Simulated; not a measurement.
Program: an electronic-structure code.

Input file:

```yaml
accuracy: low
crystal:
  lattice:
    - [5.3604, 0.0, 0.0]
    - [0.0, 5.3604, 0.0]
    - [0.0, 0.0, 15.0203]
  atoms:
    - { symbol: Ca, position: [0.0, 0.0, 0.0665766] }
    - { symbol: F, position: [0.42444933, 0.73970962, 0.29591669] }
    - { symbol: F, position: [0.40596604, 0.37366841, 0.40251519] }
    - { symbol: Ca, position: [-0.03442936, 0.60830712, 0.28030525] }
    - { symbol: F, position: [0.23210791, 0.2687622, 0.14377628] }
    - { symbol: F, position: [0.21683693, 0.69745164, 0.03303356] }
    - { symbol: Ca, position: [0.4660765, 0.1887784, 0.29145174] }
    - { symbol: F, position: [0.92857128, 0.3714705, -0.02764524] }
    - { symbol: F, position: [0.61352362, 0.17087099, 0.13078952] }
    - { symbol: Ca, position: [0.5, 0.5, 0.0665766] }
    - { symbol: F, position: [0.91510984, 0.23680122, 0.32349869] }
    - { symbol: F, position: [0.82718375, 0.65349078, 0.12511074] }
basis:
  ecutwfc: 420.0
kpoints:
  mp_grid: { grid: [2, 2, 1] }
hamiltonian:
  xc: pbesol
  pseudopotentials: { kind: paw, paw: { folder: soft_1 } }
scf:
  occupations: { method: fermi_dirac, width: 0.05 }
  lower_state_search: "off"
  max_iter: 94
md:
  timestep: 3.0
  n_steps: 25
  ensemble: nve
  temperature: 1000.0
  initial_velocities: maxwell_boltzmann
  seed: 293031
  constraints: [{ sites: [0, 9] }]
  friction: 0.01
```

Run as:

```bash
$ dft run input.yaml --threads 1 --pin off --max-ram 3072MiB --backend cpu --events-out ev --progress --plain --runs-dir out
```

Q: What does the program answer?

A: The program refused the input.

```
Error: invalid value for `md.friction`: only applies to ensemble: nvt_langevin or npt_langevin — drop it or switch ensemble
```

The PBEsol dynamics run behind this (12 atoms in its input) lasted 0.02 s of wall time on one thread of Arm Neoverse V2. The host was shared, so the time is rough. The program was a development build.
